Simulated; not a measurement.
Crystal: Cu3O2.

```
Cu O
1.0
    -2.02298    2.02298    3.67362
     2.02298   -2.02298    3.67362
     2.02298    2.02298   -3.67362
Cu O
3 2
Cartesian
  0.0000 0.0000 0.0000
  0.0000 2.0230 1.8368
  2.0230 0.0000 1.8368
  0.0000 2.0230 0.0000
  2.0230 0.0000 0.0000
```

The cell comes from a database or a generator and needn't be the stable form of this composition.

Base run:

| Property | Result |
| --- | --- |
| Program | unnamed code |
| Functional | PBE |
| Potentials or basis | built-in PAW |
| Cutoff | 420 eV |
| Density cutoff | 1680 eV |
| k mesh | 9 × 9 × 9 |
| Occupations | fermi-dirac, width 0.05 eV |
| Spin | no spin polarisation |
| Hubbard terms | Cu d U = 1 eV |

Its results: band gap on the k mesh none (metal or under the smearing width); pressure 1.2 GPa.

Problem. The run is repeated on the same cell with these changes: hubbard terms from Cu d U = 1 eV to Cu d U = 8 eV. What comes out?

Solution. Band gap on the k mesh none (metal or under the smearing width); pressure 6.3 GPa.

Caveats: an odd number of electrons without spin polarisation forces a metal; a magnetic or distorted state may lie lower; the run has no spin polarisation; U without spin polarisation on a metal has little footing; the density of states is complete only up to the lowest level of the last band computed.

Not every run made on this cell is shown here.

Run times: of two timed runs behind this (inputs of 5 atoms), the shorter took 22 s of wall time and the longer 24 s, on 2 threads of Arm Neoverse V2. Launch command: `dft run input.yaml --threads 2 --pin off --max-ram 5632MiB --backend cpu --events-out ev --progress --plain --runs-dir out`. The hosts were shared with other jobs. The program was a development build.
